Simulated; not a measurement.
**C₂H₆AlN: Born-Oppenheimer dynamics**

Aim: follow C₂H₆AlN for 20 steps at constant energy (500 K) and see how far bonds stretch and how energy moves between motion and potential.

Method: revPBE/def2-SVP; program: unnamed code, Gaussian basis.

**1. The relaxed structure**

The structure was relaxed beforehand with PBE0-D4 in a triple-zeta def2 set.

10 atoms, charge 0, spin multiplicity 1.

Atoms are counted from 1 here; the program's logs count them from 0.

Bond lengths: C1–Al2 1.942 Å, C1–H5 1.095 Å, C1–H6 1.092 Å, C1–H7 1.095 Å, Al2–C3 1.985 Å, Al2–H8 1.593 Å, C3–N4 1.278 Å, C3–H9 1.104 Å, N4–H10 1.025 Å. Angles: Al2–C1–H5 111.2°, Al2–C1–H6 111.0°, Al2–C1–H7 111.3°, H5–C1–H6 108.4°, H5–C1–H7 106.4°, H6–C1–H7 108.4°, C1–Al2–C3 118.8°, C1–Al2–H8 122.8°, C3–Al2–H8 118.4°, Al2–C3–N4 115.1°, Al2–C3–H9 124.7°, N4–C3–H9 120.2°, C3–N4–H10 112.2°.

**2. Dynamics**

Input file in.yaml:

```yaml
crystal:
  periodic: [false, false, false]
  atoms:
    - {symbol: C, position_ang: [-1.527074, 0.647733, -0.547940]}
    - {symbol: Al, position_ang: [-0.131593, -0.699881, -0.643920]}
    - {symbol: C, position_ang: [1.437488, -0.539867, 0.561175]}
    - {symbol: N, position_ang: [1.411391, 0.461439, 1.354167]}
    - {symbol: H, position_ang: [-1.648930, 1.159983, -1.508242]}
    - {symbol: H, position_ang: [-1.297838, 1.395104, 0.214443]}
    - {symbol: H, position_ang: [-2.497631, 0.198825, -0.312357]}
    - {symbol: H, position_ang: [-0.192017, -1.933184, -1.650752]}
    - {symbol: H, position_ang: [2.289513, -1.241491, 0.579756]}
    - {symbol: H, position_ang: [2.239891, 0.500140, 1.956672]}
basis:
  gaussian: {orbitals: def2-SVP}
hamiltonian: {xc: {name: revPBE}}
md: {timestep: 0.5 fs, n_steps: 20, ensemble: nve, temperature: 500, initial_velocities: maxwell_boltzmann, seed: 665}
```

Command:

```bash
dft run in.yaml --threads 2 --pin off --events-out ev --progress --plain --max-ram 4352MiB
```

The program printed:

```text
Functional definition: revPBE
  name "revPBE"
  cite "Zhang & Yang, Phys. Rev. Lett. 80, 890 (1998) doi:10.1103/PhysRevLett.80.890"
  cite "Perdew, Burke & Ernzerhof, Phys. Rev. Lett. 77, 3865 (1996) doi:10.1103/PhysRevLett.77.3865"
  parameter kappa = 1.245
  parameter beta = 0.06672455060314922
  exchange = pbe_x(kappa = kappa, mu = beta*pi^2/3)
  correlation = pbe_c(beta = beta)
1029 factors; their error is unknown
mean field evaluation 1: about -10237.9369 eV, gradient 7.0e1 eV
mean field evaluation 2: about -10176.2629 eV, gradient 1.4e2 eV
mean field evaluation 4: about -10250.0644 eV, gradient 9.6e0 eV
mean field evaluation 8: about -10250.4741 eV, gradient 6.3e-2 eV
mean field evaluation 16: about -10250.4202 eV, gradient 3.7e-5 eV
mean field -10250.42018904 eV, -376.6959939627 hartree, gradient 3.7e-5 eV, S^2 0.000000; 0 other end points of the search recorded, 0 dependent functions left out
the calculation of the forces begins
reference -10250.42023795 eV, -376.6959957604 hartree; 19, 19 occupied and 71, 71 virtual orbitals, 1029 factors
md step     0: t =     0.00 fs  T =   500.0 K  F+E_penalty+E_count = -10250.42018904 eV  E_kin = 0.517040 eV  conserved = -10249.90314904 eV  (28 SCF iters)
these checks for a lower state are left out or cut short: starts, cluster_reference, orbital_swaps, neighbouring_geometries, increment
1029 factors; their error is unknown
mean field -10250.40604449 eV, -376.6954741601 hartree, gradient 1.8e-5 eV, S^2 0.000000; 0 other end points of the search recorded, 0 dependent functions left out
the calculation of the forces begins
reference -10250.40609322 eV, -376.6954759510 hartree; 19, 19 occupied and 71, 71 virtual orbitals, 1029 factors
md step     1: t =     0.50 fs  T =   486.7 K  F+E_penalty+E_count = -10250.40604449 eV  E_kin = 0.503275 eV  conserved = -10249.90276928 eV  (31 SCF iters)
these checks for a lower state are left out or cut short: starts, cluster_reference, orbital_swaps, neighbouring_geometries, increment
1029 factors; their error is unknown
mean field -10250.36111792 eV, -376.6938231391 hartree, gradient 1.9e-5 eV, S^2 0.000000; 0 other end points of the search recorded, 0 dependent functions left out
the calculation of the forces begins
reference -10250.36116642 eV, -376.6938249216 hartree; 19, 19 occupied and 71, 71 virtual orbitals, 1029 factors
md step     2: t =     1.00 fs  T =   444.2 K  F+E_penalty+E_count = -10250.36111792 eV  E_kin = 0.459339 eV  conserved = -10249.90177876 eV  (30 SCF iters)
these checks for a lower state are left out or cut short: starts, cluster_reference, orbital_swaps, neighbouring_geometries, increment
1029 factors; their error is unknown
mean field evaluation 32: about -10250.3493 eV, gradient 1.2e0 eV
mean field -10250.29994867 eV, -376.6915752109 hartree, gradient 2.0e-5 eV, S^2 0.000000; 0 other end points of the search recorded, 0 dependent functions left out
the calculation of the forces begins
reference -10250.29999696 eV, -376.6915769853 hartree; 19, 19 occupied and 71, 71 virtual orbitals, 1029 factors
md step     3: t =     1.50 fs  T =   386.1 K  F+E_penalty+E_count = -10250.29994867 eV  E_kin = 0.399283 eV  conserved = -10249.90066518 eV  (30 SCF iters)
these checks for a lower state are left out or cut short: starts, cluster_reference, orbital_swaps, neighbouring_geometries, increment
1029 factors; their error is unknown
mean field -10250.23938504 eV, -376.6893495385 hartree, gradient 2.1e-5 eV, S^2 0.000000; 0 other end points of the search recorded, 0 dependent functions left out
the calculation of the forces begins
reference -10250.23943315 eV, -376.6893513066 hartree; 19, 19 occupied and 71, 71 virtual orbitals, 1029 factors
md step     4: t =     2.00 fs  T =   328.4 K  F+E_penalty+E_count = -10250.23938504 eV  E_kin = 0.339574 eV  conserved = -10249.89981067 eV  (30 SCF iters)
these checks for a lower state are left out or cut short: starts, cluster_reference, orbital_swaps, neighbouring_geometries, increment
1029 factors; their error is unknown
mean field -10250.19264543 eV, -376.6876318893 hartree, gradient 2.1e-5 eV, S^2 0.000000; 0 other end points of the search recorded, 0 dependent functions left out
the calculation of the forces begins
reference -10250.19269343 eV, -376.6876336535 hartree; 19, 19 occupied and 71, 71 virtual orbitals, 1029 factors
md step     5: t =     2.50 fs  T =   283.6 K  F+E_penalty+E_count = -10250.19264543 eV  E_kin = 0.293261 eV  conserved = -10249.89938398 eV  (30 SCF iters)
these checks for a lower state are left out or cut short: starts, cluster_reference, orbital_swaps, neighbouring_geometries, increment
1029 factors; their error is unknown
mean field -10250.16652302 eV, -376.6866719086 hartree, gradient 2.2e-5 eV, S^2 0.000000; 0 other end points of the search recorded, 0 dependent functions left out
the calculation of the forces begins
reference -10250.16657098 eV, -376.6866736711 hartree; 19, 19 occupied and 71, 71 virtual orbitals, 1029 factors
md step     6: t =     3.00 fs  T =   258.4 K  F+E_penalty+E_count = -10250.16652302 eV  E_kin = 0.267170 eV  conserved = -10249.89935338 eV  (30 SCF iters)
these checks for a lower state are left out or cut short: starts, cluster_reference, orbital_swaps, neighbouring_geometries, increment
1029 factors; their error is unknown
mean field evaluation 64: about -10250.1616 eV, gradient 1.8e-3 eV
mean field -10250.16163560 eV, -376.6864922993 hartree, gradient 2.2e-5 eV, S^2 0.000000; 0 other end points of the search recorded, 0 dependent functions left out
the calculation of the forces begins
reference -10250.16168358 eV, -376.6864940623 hartree; 19, 19 occupied and 71, 71 virtual orbitals, 1029 factors
md step     7: t =     3.50 fs  T =   253.4 K  F+E_penalty+E_count = -10250.16163560 eV  E_kin = 0.262052 eV  conserved = -10249.89958321 eV  (30 SCF iters)
these checks for a lower state are left out or cut short: starts, cluster_reference, orbital_swaps, neighbouring_geometries, increment
1029 factors; their error is unknown
mean field -10250.17435593 eV, -376.6869597627 hartree, gradient 2.2e-5 eV, S^2 0.000000; 0 other end points of the search recorded, 0 dependent functions left out
the calculation of the forces begins
reference -10250.17440398 eV, -376.6869615284 hartree; 19, 19 occupied and 71, 71 virtual orbitals, 1029 factors
md step     8: t =     4.00 fs  T =   265.4 K  F+E_penalty+E_count = -10250.17435593 eV  E_kin = 0.274412 eV  conserved = -10249.89994442 eV  (30 SCF iters)
these checks for a lower state are left out or cut short: starts, cluster_reference, orbital_swaps, neighbouring_geometries, increment
1029 factors; their error is unknown
mean field -10250.19878295 eV, -376.6878574391 hartree, gradient 2.2e-5 eV, S^2 0.000000; 0 other end points of the search recorded, 0 dependent functions left out
the calculation of the forces begins
reference -10250.19883113 eV, -376.6878592098 hartree; 19, 19 occupied and 71, 71 virtual orbitals, 1029 factors
md step     9: t =     4.50 fs  T =   288.6 K  F+E_penalty+E_count = -10250.19878295 eV  E_kin = 0.298404 eV  conserved = -10249.90037861 eV  (32 SCF iters)
these checks for a lower state are left out or cut short: starts, cluster_reference, orbital_swaps, neighbouring_geometries, increment
1029 factors; their error is unknown
mean field -10250.22777866 eV, -376.6889230118 hartree, gradient 2.1e-5 eV, S^2 0.000000; 0 other end points of the search recorded, 0 dependent functions left out
the calculation of the forces begins
reference -10250.22782705 eV, -376.6889247900 hartree; 19, 19 occupied and 71, 71 virtual orbitals, 1029 factors
md step    10: t =     5.00 fs  T =   316.1 K  F+E_penalty+E_count = -10250.22777866 eV  E_kin = 0.326890 eV  conserved = -10249.90088875 eV  (32 SCF iters)
these checks for a lower state are left out or cut short: starts, cluster_reference, orbital_swaps, neighbouring_geometries, increment
1029 factors; their error is unknown
mean field -10250.25316968 eV, -376.6898561145 hartree, gradient 2.1e-5 eV, S^2 0.000000; 0 other end points of the search recorded, 0 dependent functions left out
the calculation of the forces begins
reference -10250.25321833 eV, -376.6898579025 hartree; 19, 19 occupied and 71, 71 virtual orbitals, 1029 factors
md step    11: t =     5.50 fs  T =   340.1 K  F+E_penalty+E_count = -10250.25316968 eV  E_kin = 0.351696 eV  conserved = -10249.90147346 eV  (30 SCF iters)
these checks for a lower state are left out or cut short: starts, cluster_reference, orbital_swaps, neighbouring_geometries, increment
1029 factors; their error is unknown
mean field evaluation 96: about -10250.3194 eV, gradient 5.2e-3 eV
mean field -10250.26607549 eV, -376.6903303943 hartree, gradient 2.0e-5 eV, S^2 0.000000; 0 other end points of the search recorded, 0 dependent functions left out
the calculation of the forces begins
reference -10250.26612444 eV, -376.6903321931 hartree; 19, 19 occupied and 71, 71 virtual orbitals, 1029 factors
md step    12: t =     6.00 fs  T =   352.0 K  F+E_penalty+E_count = -10250.26607549 eV  E_kin = 0.364040 eV  conserved = -10249.90203593 eV  (30 SCF iters)
these checks for a lower state are left out or cut short: starts, cluster_reference, orbital_swaps, neighbouring_geometries, increment
1029 factors; their error is unknown
mean field -10250.25865956 eV, -376.6900578640 hartree, gradient 2.0e-5 eV, S^2 0.000000; 0 other end points of the search recorded, 0 dependent functions left out
the calculation of the forces begins
reference -10250.25870878 eV, -376.6900596726 hartree; 19, 19 occupied and 71, 71 virtual orbitals, 1029 factors
md step    13: t =     6.50 fs  T =   344.6 K  F+E_penalty+E_count = -10250.25865956 eV  E_kin = 0.356337 eV  conserved = -10249.90232219 eV  (30 SCF iters)
these checks for a lower state are left out or cut short: starts, cluster_reference, orbital_swaps, neighbouring_geometries, increment
1029 factors; their error is unknown
mean field -10250.22806681 eV, -376.6889336013 hartree, gradient 2.0e-5 eV, S^2 0.000000; 0 other end points of the search recorded, 0 dependent functions left out
the calculation of the forces begins
reference -10250.22811621 eV, -376.6889354166 hartree; 19, 19 occupied and 71, 71 virtual orbitals, 1029 factors
md step    14: t =     7.00 fs  T =   315.3 K  F+E_penalty+E_count = -10250.22806681 eV  E_kin = 0.326085 eV  conserved = -10249.90198207 eV  (31 SCF iters)
these checks for a lower state are left out or cut short: starts, cluster_reference, orbital_swaps, neighbouring_geometries, increment
1029 factors; their error is unknown
mean field -10250.18138429 eV, -376.6872180503 hartree, gradient 2.0e-5 eV, S^2 0.000000; 0 other end points of the search recorded, 0 dependent functions left out
the calculation of the forces begins
reference -10250.18143377 eV, -376.6872198687 hartree; 19, 19 occupied and 71, 71 virtual orbitals, 1029 factors
md step    15: t =     7.50 fs  T =   271.3 K  F+E_penalty+E_count = -10250.18138429 eV  E_kin = 0.280535 eV  conserved = -10249.90084886 eV  (31 SCF iters)
these checks for a lower state are left out or cut short: starts, cluster_reference, orbital_swaps, neighbouring_geometries, increment
1029 factors; their error is unknown
mean field evaluation 128: about -10250.1374 eV, gradient 2.0e-5 eV
mean field -10250.13735740 eV, -376.6856000920 hartree, gradient 2.0e-5 eV, S^2 0.000000; 0 other end points of the search recorded, 0 dependent functions left out
the calculation of the forces begins
reference -10250.13740691 eV, -376.6856019114 hartree; 19, 19 occupied and 71, 71 virtual orbitals, 1029 factors
md step    16: t =     8.00 fs  T =   230.2 K  F+E_penalty+E_count = -10250.13735740 eV  E_kin = 0.238023 eV  conserved = -10249.89933420 eV  (32 SCF iters)
these checks for a lower state are left out or cut short: starts, cluster_reference, orbital_swaps, neighbouring_geometries, increment
1029 factors; their error is unknown
mean field -10250.11951652 eV, -376.6849444515 hartree, gradient 2.0e-5 eV, S^2 0.000000; 0 other end points of the search recorded, 0 dependent functions left out
the calculation of the forces begins
reference -10250.11956606 eV, -376.6849462723 hartree; 19, 19 occupied and 71, 71 virtual orbitals, 1029 factors
md step    17: t =     8.50 fs  T =   213.8 K  F+E_penalty+E_count = -10250.11951652 eV  E_kin = 0.221090 eV  conserved = -10249.89842665 eV  (31 SCF iters)
these checks for a lower state are left out or cut short: starts, cluster_reference, orbital_swaps, neighbouring_geometries, increment
1029 factors; their error is unknown
mean field -10250.14150423 eV, -376.6857524850 hartree, gradient 2.1e-5 eV, S^2 0.000000; 0 other end points of the search recorded, 0 dependent functions left out
the calculation of the forces begins
reference -10250.14155385 eV, -376.6857543086 hartree; 19, 19 occupied and 71, 71 virtual orbitals, 1029 factors
1029 factors; their error is unknown
mean field evaluation 160: about -10250.1415 eV, gradient 1.3e-4 eV
mean field -10250.14150423 eV, -376.6857524850 hartree, gradient 2.3e-5 eV, S^2 0.000000; 1 other end points of the search recorded, 0 dependent functions left out
the calculation of the forces begins
reference -10250.14155385 eV, -376.6857543086 hartree; 19, 19 occupied and 71, 71 virtual orbitals, 1029 factors
md step    18: t =     9.00 fs  T =   234.6 K  F+E_penalty+E_count = -10250.14150423 eV  E_kin = 0.242593 eV  conserved = -10249.89891156 eV  (30 SCF iters)
these checks for a lower state are left out or cut short: starts, cluster_reference, orbital_swaps, neighbouring_geometries, increment
1029 factors; their error is unknown
mean field -10250.19587989 eV, -376.6877507538 hartree, gradient 2.1e-5 eV, S^2 0.000000; 0 other end points of the search recorded, 0 dependent functions left out
the calculation of the forces begins
reference -10250.19592963 eV, -376.6877525814 hartree; 19, 19 occupied and 71, 71 virtual orbitals, 1029 factors
md step    19: t =     9.50 fs  T =   285.6 K  F+E_penalty+E_count = -10250.19587989 eV  E_kin = 0.295341 eV  conserved = -10249.90053848 eV  (31 SCF iters)
these checks for a lower state are left out or cut short: starts, cluster_reference, orbital_swaps, neighbouring_geometries, increment
1029 factors; their error is unknown
mean field -10250.25776908 eV, -376.6900251396 hartree, gradient 2.1e-5 eV, S^2 0.000000; 0 other end points of the search recorded, 0 dependent functions left out
the calculation of the forces begins
reference -10250.25781890 eV, -376.6900269701 hartree; 19, 19 occupied and 71, 71 virtual orbitals, 1029 factors
1029 factors; their error is unknown
mean field evaluation 192: about -10250.2578 eV, gradient 1.2e-3 eV
mean field -10250.25776908 eV, -376.6900251396 hartree, gradient 2.4e-5 eV, S^2 0.000000; 1 other end points of the search recorded, 0 dependent functions left out
the calculation of the forces begins
reference -10250.25781890 eV, -376.6900269701 hartree; 19, 19 occupied and 71, 71 virtual orbitals, 1029 factors
md step    20: t =    10.00 fs  T =   343.8 K  F+E_penalty+E_count = -10250.25776908 eV  E_kin = 0.355517 eV  conserved = -10249.90225168 eV  (29 SCF iters)
Total energy: -10250.25781890 eV, -376.6900269701 hartree
Atom 0 at    -1.594680     0.639120    -0.591795 Å, force     1.545424     0.745653    -0.047868 eV/Å
Atom 1 at    -0.149506    -0.683978    -0.659832 Å, force     0.358202    -0.694128     0.163532 eV/Å
Atom 2 at     1.476284    -0.578358     0.603926 Å, force    -0.513320     0.989653     0.645270 eV/Å
Atom 3 at     1.469807     0.470624     1.403932 Å, force    -1.691871    -0.901493    -2.237149 eV/Å
Atom 4 at    -1.655749     1.177403    -1.569010 Å, force    -0.338051    -0.159687     0.229668 eV/Å
Atom 5 at    -1.339230     1.374097     0.204069 Å, force    -0.119706     0.029137    -0.112997 eV/Å
Atom 6 at    -2.507647     0.140891    -0.315654 Å, force    -1.172274    -0.377884     0.001391 eV/Å
Atom 7 at    -0.255182    -1.952824    -1.720594 Å, force     0.138484     0.386618     0.290857 eV/Å
Atom 8 at     2.325031    -1.316931     0.568491 Å, force     0.179905     0.222836    -0.025273 eV/Å
Atom 9 at     2.336807     0.664703     1.859780 Å, force     1.613207    -0.240705     1.092568 eV/Å
Dipole moment:     0.200787    -0.021829     0.012474 e Å
```

Wall time 25 s (2 threads of Arm Neoverse V2, shared host).

**3. Frames and traces**

Step by step, with energies from the first frame:

| time (fs) | T (K) | potential (meV) | conserved (meV) | N4–H10 (Å) |
| --- | --- | --- | --- | --- |
| 0.0 | 500 | 0.0 | 0.00 | 1.025 |
| 0.5 | 487 | 14.1 | 0.38 | 1.049 |
| 1.0 | 444 | 59.1 | 1.37 | 1.073 |
| 1.5 | 386 | 120.2 | 2.48 | 1.095 |
| 2.0 | 328 | 180.8 | 3.34 | 1.113 |
| 2.5 | 284 | 227.5 | 3.76 | 1.126 |
| 3.0 | 258 | 253.7 | 3.80 | 1.134 |
| 3.5 | 253 | 258.6 | 3.57 | 1.135 |
| 4.0 | 265 | 245.8 | 3.20 | 1.131 |
| 4.5 | 289 | 221.4 | 2.77 | 1.120 |
| 5.0 | 316 | 192.4 | 2.26 | 1.105 |
| 5.5 | 340 | 167.0 | 1.68 | 1.084 |
| 6.0 | 352 | 154.1 | 1.11 | 1.060 |
| 6.5 | 345 | 161.5 | 0.83 | 1.035 |
| 7.0 | 315 | 192.1 | 1.17 | 1.010 |
| 7.5 | 271 | 238.8 | 2.30 | 0.989 |
| 8.0 | 230 | 282.8 | 3.82 | 0.974 |
| 8.5 | 214 | 300.7 | 4.72 | 0.967 |
| 9.0 | 235 | 278.7 | 4.24 | 0.969 |
| 9.5 | 286 | 224.3 | 2.61 | 0.980 |
| 10.0 | 344 | 162.4 | 0.90 | 0.999 |

Positions (Å) and forces (eV/Å) at 10.0 fs:

```xyz
10

C    -1.595    0.639   -0.592    1.545    0.746   -0.048
Al   -0.150   -0.684   -0.660    0.358   -0.694    0.164
C     1.476   -0.578    0.604   -0.513    0.990    0.645
N     1.470    0.471    1.404   -1.692   -0.901   -2.237
H    -1.656    1.177   -1.569   -0.338   -0.160    0.230
H    -1.339    1.374    0.204   -0.120    0.029   -0.113
H    -2.508    0.141   -0.316   -1.172   -0.378    0.001
H    -0.255   -1.953   -1.721    0.138    0.387    0.291
H     2.325   -1.317    0.568    0.180    0.223   -0.025
H     2.337    0.665    1.860    1.613   -0.241    1.093
```

**4. Outcome**

| quantity | value |
| --- | --- |
| length | 20 steps of 0.5 fs |
| temperature, first and last frame | 500, 344 K |
| temperature, second half | mean 295 K, from 214 to 352 K |
| swing of the potential | 301 meV |
| largest change of the conserved energy | 4.72 meV |
| range of N4–H10 | 0.967 to 1.135 Å |

**Reading.** From 500 K at the start the temperature swings between 214 and 500 K: with 10 atoms it has no steady value yet; starting near a minimum, about half of the kinetic energy flows into the potential. The conserved energy moves by 4.72 meV, 1.6 % of the potential's swing, so the step is short enough for this stretch. N4–H10 swings most, by 0.17 Å; no bond breaks. A run of 10 fs gives no averages.
